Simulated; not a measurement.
**NiO2: further runs on the relaxed cell**

The task, for NiO2: see whether it has a gap, which orbitals make up the states near it and how charge is shared, locate the band edges and the effective masses, compare with the cell as listed and compute the optical spectrum.

Program: an electronic-structure code. Level of theory: DFT PBE+D3(BJ), scalar-relativistic, plane waves, PAW. These are calculated values, not measurements.

2 further runs of the same task are left out: 2 set aside as unsound or not needed.

## (1) The structure to begin with

It takes space group P-3m1 (No. 164, trigonal). The conventional cell has a = 2.814 Å, b = 2.814 Å, c = 4.432 Å, α = 90.00°, β = 90.00°, γ = 120.00°. Ni (site symmetry -3m) is surrounded by 6 O at 1.88 Å. O (site symmetry 3m) is surrounded by 3 Ni at 1.88 Å.

Coordinates:

```
CELL_PARAMETERS angstrom
2.81387 0.00000 0.00000
-1.40694 2.43689 0.00000
0.00000 0.00000 4.43202
ATOMIC_POSITIONS crystal
Ni 0.00000 0.00000 0.50000
O 0.66667 0.33333 0.71246
O 0.33333 0.66667 0.28754
```

It goes back to an entry of the Materials Project, which need not be the stable form.

It is the result of an earlier relaxation at this level (volume 10.13 Å³/atom; gap on the mesh: 0.91 eV).

## (2) Static run: bands, density of states and charges

input.yaml

```yaml
crystal:
  lattice:
    - [2.813874285, 0.0, 0.0]
    - [-1.4069371425, 2.4368866139, 0.0]
    - [0.0, 0.0, 4.4320207728]
  atoms:
    - { symbol: Ni, position: [0.0, 0.0, 0.5] }
    - { symbol: O, position: [0.6666666667, 0.3333333333, 0.7124635369] }
    - { symbol: O, position: [0.3333333333, 0.6666666667, 0.2875364631] }
basis:
  ecutwfc: 420
kpoints:
  mp_grid: { grid: [12, 12, 6] }
  band_path:
    path:
      - [[0.0, 0.0, 0.0], [0.5, 0.0, 0.0], [0.33333333, 0.33333333, 0.0], [0.0, 0.0, 0.0], [0.0, 0.0, 0.5], [0.5, 0.0, 0.5], [0.33333333, 0.33333333, 0.5], [0.0, 0.0, 0.5]]
      - [[0.5, 0.0, 0.5], [0.5, 0.0, 0.0]]
      - [[0.33333333, 0.33333333, 0.5], [0.33333333, 0.33333333, 0.0]]
    npoints: 14
hamiltonian:
  xc: pbe
  dispersion: d3bj
scf:
  occupations: { method: gaussian, width: 0.02 }
  n_extra_bands: 7
output:
  forces: true
  stress: true
  eigenvalues: true
  populations: true
  dos: { projected: true, de: 0.02, nscf_kmesh: { grid: [18, 18, 9] } }
  bader: true
  write_density: true
  write_potential: true
  elf: true
  volumetric_format: npy
```

On the command line:

```bash
dft run input.yaml --threads 1 --pin off --max-ram 2560MiB --backend cpu --events-out ev --progress --plain --runs-dir out
```

The log of the run:

```text
Warning: RAYON_NUM_THREADS=1 ignored (pool sized by the plan → 1); use --threads N
scf.n_extra_bands = 7 over 15 filled bands (N_el = 30.0): the run solves 22 bands
Engine: dft, x86_64-unknown-linux-gnu
Pseudopotentials: kind: paw
Pseudopotential: Ni, paw, valence charge 18, recommended cutoff 420 eV (normal), Ni.paw
Pseudopotential: O, paw, valence charge 6, recommended cutoff 420 eV (normal), O.paw
Functional definition: PBE
  parameter kappa = 0.804
  parameter beta = 0.06672455060314922
  exchange = pbe_x(kappa = kappa, mu = beta*pi^2/3)
  correlation = pbe_c(beta = beta)
Crystal: 3 atoms, lattice volume = 30.391 Å³
Basis set: ecut = 420 eV, 603 PW (Γ), exchange–correlation on 40×40×60 points (8 copies of the dense FFT grid, shifted against one another)
Bands: 22, of which v1, the nominal top of the filled ones, is band 15 counted from 1 (14 counted from 0)
Symmetry: 12 space group operations
Space group: P-3m1 (ITA 164), of the structure as read, at distance tolerance 3.1e-5 Å
k-points: 100 of 864
Non-local potential: Ni, projectors of the file, l = 0: 3, l = 1: 2, l = 2: 3, l = 3: 1
Non-local potential: O, projectors of the file, l = 0: 2, l = 1: 2, l = 2: 1
PAW form: soft (Blöchl's): semilocal exchange-correlation on the pseudo side does not see the compensation charge
PAW one-centre angular grid: Ni, 590 points (default); XC on 64 Gauss nodes
PAW one-centre angular grid: O, 110 points (default); XC on 64 Gauss nodes
Initial density: superposition of atomic densities (neutral atoms: chi_scale 0, normalization atom), corrected by the library's trained network
Initial wavefunctions: pseudopotential atomic-orbital guess
Functional: x = pbe(κ = 0.804, μ = 0.2195149727645171), c = pbe(β = 0.06672455060314922)
SCF iter   1: F=—  HF=-6972.213010 eV  |F-HF|=—  |Δ(HF+E_count)|=         —  Δρ=1.17e-2  dr2=2.81e-2  ethr=1.77e-3  ⟨swp⟩=5.4  Hψ=9469  notcnv=0
preconditioner: auto → none  [insulator: Δε(μ)=0.945 eV  Ē_g=16.861 eV  σ=0.020 eV  W_gap=1.00  n_scr=8 (ndim 8)  ℏωp=31.6 eV  f_vac=0.178  D(μ)=0.00/eV (n_scr^D=0)  ε∞_Penn≈4.5]
SCF iter   2: F=—  HF=-6972.241208 eV  |F-HF|=—  |Δ(HF+E_count)|=   2.82e-2  Δρ=3.58e-2  dr2=2.99e-1  ethr=9.36e-5  ⟨swp⟩=3.6  Hψ=4936  notcnv=0  defer=229
SCF iter   3: F=—  HF=-6972.210506 eV  |F-HF|=—  |Δ(HF+E_count)|=   3.07e-2  Δρ=5.78e-3  dr2=6.44e-3  ethr=9.36e-5  ⟨swp⟩=3.5  Hψ=4062  notcnv=0  defer=229
SCF iter   4: F=—  HF=-6972.209998 eV  |F-HF|=—  |Δ(HF+E_count)|=   5.08e-4  Δρ=1.05e-3  dr2=9.97e-5  ethr=2.15e-5  ⟨swp⟩=2.0  Hψ=3152  notcnv=0  defer=228
SCF iter   5: F=—  HF=-6972.210040 eV  |F-HF|=—  |Δ(HF+E_count)|=   4.20e-5  Δρ=1.45e-4  dr2=2.35e-6  ethr=3.32e-7  ⟨swp⟩=2.5  Hψ=2923  notcnv=0  defer=228
SCF iter   6: F=—  HF=-6972.210040 eV  |F-HF|=—  |Δ(HF+E_count)|=   5.28e-8  Δρ=3.23e-5  dr2=1.79e-7  ethr=7.83e-9  ⟨swp⟩=2.3  Hψ=3189  notcnv=0  defer=228
SCF iter   7: F=-6972.210040 eV  HF=-6972.210040 eV  |F-HF|=2.65e-9  |Δ(HF+E_count)|=   5.58e-8  Δρ=7.81e-6  dr2=8.48e-9  ethr=3.33e-10  ⟨swp⟩=12.4  Hψ=15013  notcnv=0
SCF 1 converged in 7 iterations: F = -6972.210040 eV  dr2 = 8.48e-9
NSCF: frozen V_eff on 129 k-points
NSCF: frozen V_eff on 293 k-points
SCF converged after 7 iterations
Free energy (F): -6972.210040 eV
Harris-Foulkes:  -6972.210040 eV  (|F-HF|=2.65e-9)
Internal energy: -6972.210040 eV  (E = F + TS)
E sigma→0 (E₀):  -6972.210040 eV
Fermi energy:    8.277555 eV
--- Per-component energies (eV) ---
  E_band       = -488.222396
  E_kinetic    = 623.535872
  E_local      = -5807.339106  (includes V_loc(G=0)·N_el)
  E_nonlocal   = 722.144405
  E_hartree    = 2422.457384
  E_xc         = -231.025259
  E_vxc        = -295.883472  (∫ρ·V_xc dr)
  E_paw        = -1934.198598  (= ΣΔE_a)
  E_vpaw       = -575.593881  (= ΣTr[D̂ρ^β])
  E_aug_tail   = 0.004794  (compensation charges beyond the density's cutoff)
  E_ewald      = -2767.309865
  E_disp       = -0.479668  (pairwise vdW)
  E_smearing   = -0.000000  (= −TS)
  E_closure    = 0.000000  (closes the sum)
  Σ components = -6972.210040   (vs F -6972.210040, Δ=0.00e0)
--- Forces (eV/Å), atoms counted from 1 ---
  atom   1  Ni    -0.00000000     0.00000000     0.00000000
  atom   2  O      0.00000000    -0.00000000     0.00020946
  atom   3  O     -0.00000000     0.00000000    -0.00020946
  max |Σ_I F_I| component: 1.05e-30 eV/Å
--- Stress (GPa, compression-positive) ---
       -0.000785      -0.000000       0.000000
       -0.000000      -0.000785      -0.000000
        0.000000      -0.000000      -0.021841
  P = ⅓ Tr σ = -0.0078 GPa (-0.078 kbar)
--- Band table (eV; the first three rows and the last of 100) ---
  k-point 0: bands = ["-96.4150", "-56.8496", "-56.8496", "-56.5674", "-11.8209", "-9.3029", "1.9529", "2.3214", "2.3214", "5.6769", "5.6769", "6.7091", "6.7091", "7.2267", "7.3640", "9.9768", "9.9768", "15.5450", "18.8717", "23.5346", "27.4178", "27.4178"]
  k-point 1: bands = ["-96.4150", "-56.8496", "-56.8496", "-56.5674", "-11.7824", "-9.3710", "2.1378", "2.3252", "2.3252", "5.6757", "5.6757", "6.6940", "6.6940", "6.7396", "7.5796", "9.9928", "9.9928", "15.9001", "18.8161", "23.3359", "27.4174", "27.4174"]
  k-point 2: bands = ["-96.4150", "-56.8496", "-56.8496", "-56.5674", "-11.6994", "-9.5122", "2.3331", "2.3331", "2.5728", "5.6732", "5.6732", "6.0448", "6.6638", "6.6638", "7.6828", "10.0249", "10.0249", "16.7755", "18.5168", "22.9749", "27.4261", "27.4261"]
  k-point 99: bands = ["-96.4102", "-56.8827", "-56.8827", "-56.5597", "-9.7524", "-9.7524", "2.1426", "2.1426", "2.8812", "4.4680", "4.4680", "4.7920", "5.9886", "6.9115", "6.9115", "9.4535", "9.4535", "21.3642", "22.4620", "23.6702", "23.6702", "24.2057"]
--- Löwdin populations: 3 sites ---
  site symbol       q [e]
     0     Ni     16.7399
     1      O      6.5725
     2      O      6.5725
  spilling = 0.003834 (of n_electrons = 30.000000)
--- Bader charges: 3 sites ---
  site symbol  charge [e]  shift [e]
     0     Ni      1.4324     0.0167
     1      O     -0.7162     0.0084
     2      O     -0.7162     0.0084
  estimated error of the sums over rays = 2.3e-4 e
```

Wall time 18 s (1 thread of Intel Xeon 6975P-C (Granite Rapids), shared host); peak memory 0.39 GiB.

Site by site:

```tsv
atom	Löwdin electrons	Bader charge (e)	Bader volume (Å³)
Ni1	16.74	+1.43	7.2
O2	6.57	-0.72	11.6
O3	6.57	-0.72	11.6
```

bands.tsv at the labelled points (eV, zero at the valence-band top; the bands nearest the gap):

```tsv
point	band 12	band 13	band 14	band 15	band 16	band 17
Γ	-1.12	-1.12	-0.60	-0.46	2.15	2.15
M	-2.27	-1.79	-1.68	-1.06	1.51	2.14
K	-2.65	-1.86	-0.78	-0.78	1.25	1.25
Γ	-1.12	-1.12	-0.60	-0.46	2.15	2.15
A	-2.15	-1.18	-1.18	-0.12	2.21	2.21
L	-1.80	-1.71	-1.48	-1.16	1.52	2.01
H	-3.04	-1.84	-0.92	-0.92	1.63	1.63
A	-2.15	-1.18	-1.18	-0.12	2.21	2.21
L	-1.80	-1.71	-1.48	-1.16	1.52	2.01
M	-2.27	-1.79	-1.68	-1.06	1.51	2.14
H	-3.04	-1.84	-0.92	-0.92	1.63	1.63
K	-2.65	-1.86	-0.78	-0.78	1.25	1.25
```

Highest filled and lowest empty level along the path:

```
distance (1/Å)  highest filled (eV)  lowest empty (eV)
          0.00                -0.46               2.15
          0.37                -0.40               1.64
          0.74                -0.58               1.26
          1.10                -1.00               1.47
          1.40                -1.00               1.50
          1.61                -0.74               1.42
          1.82                -0.62               1.32
          2.03                -0.78               1.25
          2.46                -0.36               1.30
          2.88                -0.28               1.45
          3.31                -0.42               1.96
          3.62                -0.37               2.15
          3.83                -0.21               2.17
          4.03                -0.14               2.20
          4.23                -0.12               2.21
          4.60                -0.01               1.59
          4.97                -0.50               1.05
          5.34                -0.99               1.43
          5.63                -1.12               1.53
          5.84                -0.92               1.58
          6.05                -0.83               1.62
          6.26                -0.92               1.63
          6.69                -0.63               1.44
          7.12                -0.28               1.10
          7.54                -0.03               1.98
          7.80                -1.16               1.52
          8.01                -1.11               1.53
          8.21                -1.07               1.52
          8.41                -1.06               1.51
          8.56                -0.91               1.61
          8.77                -0.87               1.48
          8.97                -0.81               1.32
          9.17                -0.78               1.25
```

Counts of states by energy window (eV from the valence-band top), total and by projection:

```csv
from,to,total,Ni 3d,O 2p
-6,-5,3.34,1.33,1.90
-5,-4,2.18,0.71,1.34
-4,-3,3.13,1.29,1.72
-3,-2,1.38,0.56,0.80
-2,-1,4.25,2.58,1.58
-1,0,3.03,1.45,1.53
0,1,0.06,0.03,0.03
1,2,3.42,1.47,1.86
2,3,0.56,0.22,0.33
3,4,0.00,0.00,0.00
4,5,0.00,0.00,0.00
5,6,0.00,0.00,0.00
6,7,0.00,0.00,0.00
```

A further 13 or so states lie below the table's range.

Density in a lattice plane of the grid's cell (edges 2.81 and 4.43 Å, at 0.000 of the third edge), which holds Ni.

Values in e/Å³, 12 rows by 8 columns:
```
 0.00  0.02  0.04  0.07  0.09  0.07  0.04  0.02
 0.05  0.07  0.12  0.21  0.27  0.21  0.12  0.07
 0.21  0.20  0.26  0.43  0.55  0.43  0.25  0.20
 1.90  1.01  0.47  0.51  0.59  0.51  0.47  1.01
20.92  7.84  1.22  0.43  0.39  0.43  1.22  7.85
55.34 19.27  2.21  0.40  0.29  0.40  2.21 19.27
20.92  7.85  1.22  0.43  0.39  0.43  1.22  7.84
 1.90  1.01  0.47  0.51  0.59  0.51  0.47  1.01
 0.21  0.20  0.25  0.43  0.55  0.43  0.26  0.20
 0.05  0.07  0.12  0.21  0.27  0.21  0.12  0.07
 0.00  0.02  0.04  0.07  0.09  0.07  0.04  0.02
-0.01  0.01  0.02  0.04  0.04  0.04  0.02  0.01
```
Columns run along the first of these edges and rows up along the second, over one cell in 8 and 12 even steps from the bottom left corner. Atoms in the plane (fractional): Ni at (0.00, 0.50).

ELF in the same plane.

Ten even steps from '0' (0.00) to '9' (0.71):
```
0000000000000000
0000012333210000
0001235676532100
1011357888753110
1111357898753111
3221257898752122
4432235777532234
6543223454322345
8754222222222457
9864321111123468
8754222222222457
6543223454322345
4432235777532234
3221257898752122
1111357898753111
1011357888753110
0001235676532100
0000012333210000
0000000000000000
0000000000000000
```
Columns run along the first of these edges and rows up along the second, over one cell in 16 and 20 even steps from the bottom left corner. Atoms in the plane (fractional): Ni at (0.00, 0.50).

Both are smooth fields of the valence electrons: close to the nuclei they are not physical.

The highest ELF values outside the cores: 0.89 beside O, off the lines to its neighbours, 0.7 Å from O; 0.83 on the O–Ni line, 0.7 Å from O.

## (3) Variant: occupations.method tetrahedron, width left out

input.yaml

```yaml
crystal:
  lattice:
    - [2.813874285, 0.0, 0.0]
    - [-1.4069371425, 2.4368866139, 0.0]
    - [0.0, 0.0, 4.4320207728]
  atoms:
    - { symbol: Ni, position: [0.0, 0.0, 0.5] }
    - { symbol: O, position: [0.6666666667, 0.3333333333, 0.7124635369] }
    - { symbol: O, position: [0.3333333333, 0.6666666667, 0.2875364631] }
basis:
  ecutwfc: 420
kpoints:
  mp_grid: { grid: [12, 12, 6] }
hamiltonian:
  xc: pbe
  dispersion: d3bj
scf:
  occupations: { method: tetrahedron }
output:
  forces: true
  eigenvalues: true
  stress: true
```

On the command line:

```bash
dft run input.yaml --threads 1 --pin off --max-ram 2560MiB --backend cpu --events-out ev --progress --plain --runs-dir out
```

The log of the run, cut to the lines that bear on the results:

```text
Warning: output.forces, output.stress, relax.cell or npt_langevin: where a Kohn–Sham band that disperses or a degenerate level is filled in part under the method tetrahedron, the forces or the stress that this run publishes need not agree with its energy (scf.occupations.method in the [...]
Warning: RAYON_NUM_THREADS=1 ignored (pool sized by the plan → 1); use --threads N
[...]
Pseudopotentials: kind: paw
Pseudopotential: Ni, paw, valence charge 18, recommended cutoff 420 eV (normal), Ni.paw
Pseudopotential: O, paw, valence charge 6, recommended cutoff 420 eV (normal), O.paw
Functional definition: PBE
[...]
Crystal: 3 atoms, lattice volume = 30.391 Å³
Basis set: ecut = 420 eV, 603 PW (Γ), exchange–correlation on 40×40×60 points (8 copies of the dense FFT grid, shifted against one another)
Bands: 19, of which v1, the nominal top of the filled ones, is band 15 counted from 1 (14 counted from 0)
Symmetry: 12 space group operations
Space group: P-3m1 (ITA 164), of the structure as read, at distance tolerance 3.1e-5 Å
k-points: 100 of 864
[...]
SCF converged after 7 iterations
Stability not checked: this state was not tested for a lower state beside it, because cold or Methfessel-Paxton smearing, or corrected tetrahedra, fill the levels in a way that the test cannot read (fill_not_monotonic; see scf.lower_state_search)
Free energy (F): -6972.210040 eV
[...]
E sigma→0 (E₀):  -6972.210040 eV
Fermi energy:    7.824105 eV
[...]
--- Forces (eV/Å), atoms counted from 1 ---
  atom   1  Ni    -0.00000000     0.00000000     0.00000000
  atom   2  O      0.00000000     0.00000000     0.00022515
  atom   3  O     -0.00000000     0.00000000    -0.00022515
[...]
--- Stress (GPa, compression-positive) ---
       -0.000598      -0.000000       0.000000
       -0.000000      -0.000598      -0.000000
        0.000000      -0.000000      -0.021674
  P = ⅓ Tr σ = -0.0076 GPa (-0.076 kbar)
--- Band table (eV; the first three rows and the last of 100) ---
  k-point 0: bands = ["-96.4150", "-56.8496", "-56.8496", "-56.5674", "-11.8209", "-9.3029", "1.9529", "2.3214", "2.3214", "5.6769", "5.6769", "6.7091", "6.7091", "7.2267", "7.3640", "9.9768", "9.9768", "15.5450", "18.8717"]
[...]
```

Wall time 1.6 s (1 thread of Intel Xeon 6975P-C (Granite Rapids), shared host); peak memory 0.36 GiB.

```tsv
run	ending	energy change	pressure (GPa)	gap (eV)	force (eV/Å)	cycles	time
step 2	converged	0	0.0	0.91	0.00	7	18 s
variant	converged	0.0 meV/atom (σ→0)	0.0	0.91	0.00	7	1.6 s
```

The changed input (smearing) leaves the energy the same to the digits printed.

## (4) Seeking the band edges over the whole zone

input.yaml

```yaml
crystal:
  lattice:
    - [2.813874285, 0.0, 0.0]
    - [-1.4069371425, 2.4368866139, 0.0]
    - [0.0, 0.0, 4.4320207728]
  atoms:
    - { symbol: Ni, position: [0.0, 0.0, 0.5] }
    - { symbol: O, position: [0.6666666667, 0.3333333333, 0.7124635369] }
    - { symbol: O, position: [0.3333333333, 0.6666666667, 0.2875364631] }
basis:
  ecutwfc: 420
kpoints:
  mp_grid: { grid: [12, 12, 6] }
  band_path: { path: [VBM, CBM], npoints: 2 }
hamiltonian:
  xc: pbe
  dispersion: d3bj
scf:
  occupations: { method: gaussian, width: 0.02 }
output:
  forces: false
  stress: false
  eigenvalues: true
checkpoint:
  read: start.run
  write: ck
  compress: false
  write_wavefunctions: false
  write_every: 100000
```

On the command line:

```bash
dft run input.yaml --threads 1 --pin off --max-ram 2560MiB --backend cpu --events-out ev --progress --plain --runs-dir out
```

The log of the run, cut to the lines that bear on the results:

```text
[...]
SCF converged after 2 iterations
Free energy (F): -6972.210082 eV
[...]
E sigma→0 (E₀):  -6972.210082 eV
Fermi energy:    8.277624 eV
[...]
--- Band table (eV; the first three rows and the last of 100) ---
  k-point 0: bands = ["-96.4148", "-56.8494", "-56.8494", "-56.5672", "-11.8209", "-9.3029", "1.9528", "2.3214", "2.3214", "5.6770", "5.6770", "6.7090", "6.7090", "7.2267", "7.3641", "9.9768", "9.9768", "15.5452", "18.8719"]
[...]
```

It took 3.5 s on 1 thread of Intel Xeon 6975P-C (Granite Rapids), shared host; peak memory 0.35 GiB.

start.run is the saved state of the run that this one goes on from.

## (5) Levels beside the edges

Edit input.yaml of step 4 so:

```diff
@@ -13,3 +13,2 @@
   mp_grid: { grid: [12, 12, 6] }
-  band_path: { path: [VBM, CBM], npoints: 2 }
 hamiltonian:
@@ -23,2 +22,35 @@
   eigenvalues: true
+  eigenstates:
+    kpoints:
+      - [-0.125, 0.135417, 0.458333]
+      - [-0.11604316, 0.13093858, 0.458333]
+      - [-0.13395684, 0.13989542, 0.458333]
+      - [-0.125, 0.143173851, 0.458333]
+      - [-0.125, 0.127660149, 0.458333]
+      - [-0.125, 0.135417, 0.47244056]
+      - [-0.125, 0.135417, 0.44422544]
+      - [-0.118666558, 0.137735201, 0.458333]
+      - [-0.131333442, 0.133098799, 0.458333]
+      - [-0.118666558, 0.132250279, 0.468308552]
+      - [-0.131333442, 0.138583721, 0.448357448]
+      - [-0.125, 0.140901922, 0.468308552]
+      - [-0.125, 0.129932078, 0.448357448]
+      - [-0.119828766, 0.137309803, 0.466478004]
+      - [-0.130171234, 0.133524197, 0.450187996]
+      - [0.0, 0.283854, -0.304687]
+      - [0.00895684, 0.27937558, -0.304687]
+      - [-0.00895684, 0.28833242, -0.304687]
+      - [0.0, 0.291610851, -0.304687]
+      - [0.0, 0.276097149, -0.304687]
+      - [0.0, 0.283854, -0.29057944]
+      - [0.0, 0.283854, -0.31879456]
+      - [0.006333442, 0.286172201, -0.304687]
+      - [-0.006333442, 0.281535799, -0.304687]
+      - [0.006333442, 0.280687279, -0.294711448]
+      - [-0.006333442, 0.287020721, -0.314662552]
+      - [0.0, 0.289338922, -0.294711448]
+      - [0.0, 0.278369078, -0.314662552]
+      - [0.005171234, 0.285746803, -0.296541996]
+      - [-0.005171234, 0.281961197, -0.312832004]
+    e_range: [-2.341662, 2.341662]
 checkpoint:
```

On the command line:

```bash
dft run input.yaml --threads 1 --pin off --max-ram 2560MiB --backend cpu --events-out ev --progress --plain --runs-dir out
```

The log of the run, cut to the lines that bear on the results:

```text
Warning: checkpoint.read: basis.xc_grid differs: saved 2, current 1 (points along each axis for each point of the dense box; where the key is left out runs that use forces, runs that use the stress, dielectric runs by a finite field, finite-displacement phonons, runs of [...]
Warning: RAYON_NUM_THREADS=1 ignored (pool sized by the plan → 1); use --threads N
[...]
Pseudopotentials: kind: paw
Pseudopotential: Ni, paw, valence charge 18, recommended cutoff 420 eV (normal), Ni.paw
Pseudopotential: O, paw, valence charge 6, recommended cutoff 420 eV (normal), O.paw
Functional definition: PBE
[...]
Crystal: 3 atoms, lattice volume = 30.391 Å³
Basis set: ecut = 420 eV, 603 PW (Γ)
Bands: 19, of which v1, the nominal top of the filled ones, is band 15 counted from 1 (14 counted from 0)
Symmetry: 12 space group operations
Space group: P-3m1 (ITA 164), of the structure as read, at distance tolerance 3.1e-5 Å
k-points: 100 of 864
[...]
SCF iter   1: F=—  HF=-6972.210082 eV  |F-HF|=—  |Δ(HF+E_count)|=         —  Δρ=7.91e-6  dr2=7.91e-9  ethr=7.95e-8  ⟨swp⟩=3.8  Hψ=14230  notcnv=0
[...]
SCF iter   2: F=-6972.210082 eV  HF=-6972.210082 eV  |F-HF|=4.40e-8  |Δ(HF+E_count)|=   4.95e-8  Δρ=1.48e-5  dr2=4.82e-8  ethr=2.64e-11  ⟨swp⟩=5.8  Hψ=7238  notcnv=0
[...]
NSCF: frozen V_eff on 30 k-points
SCF converged after 2 iterations
Free energy (F): -6972.210082 eV
[...]
E sigma→0 (E₀):  -6972.210082 eV
Fermi energy:    8.277624 eV
[...]
--- Band table (eV; the first three rows and the last of 100) ---
  k-point 0: bands = ["-96.4148", "-56.8494", "-56.8494", "-56.5672", "-11.8209", "-9.3029", "1.9528", "2.3214", "2.3214", "5.6770", "5.6770", "6.7090", "6.7090", "7.2267", "7.3641", "9.9768", "9.9768", "15.5452", "18.8719"]
[...]
```

It took 1.7 s on 1 thread of Intel Xeon 6975P-C (Granite Rapids), shared host; peak memory 0.34 GiB.

The search puts the valence top at k = (-0.125, 0.135, 0.458) and the conduction bottom at (0.000, 0.284, -0.305), 0.84 eV apart.

Effective masses from the curvature, by central differences over 0.02 1/Å, in electron masses along Cartesian directions (n/a: flat, of the wrong sign, or not an extremum):

```tsv
carrier	band	x	y	z	[110]	[101]	[011]	[111]
hole	15	1.98	4.26	6.62	24.32	4.00	4.39	21.64
electron	16	1.30	0.55	1.11	0.78	1.19	0.72	0.84
```

(Continued in part 2 of 2.)
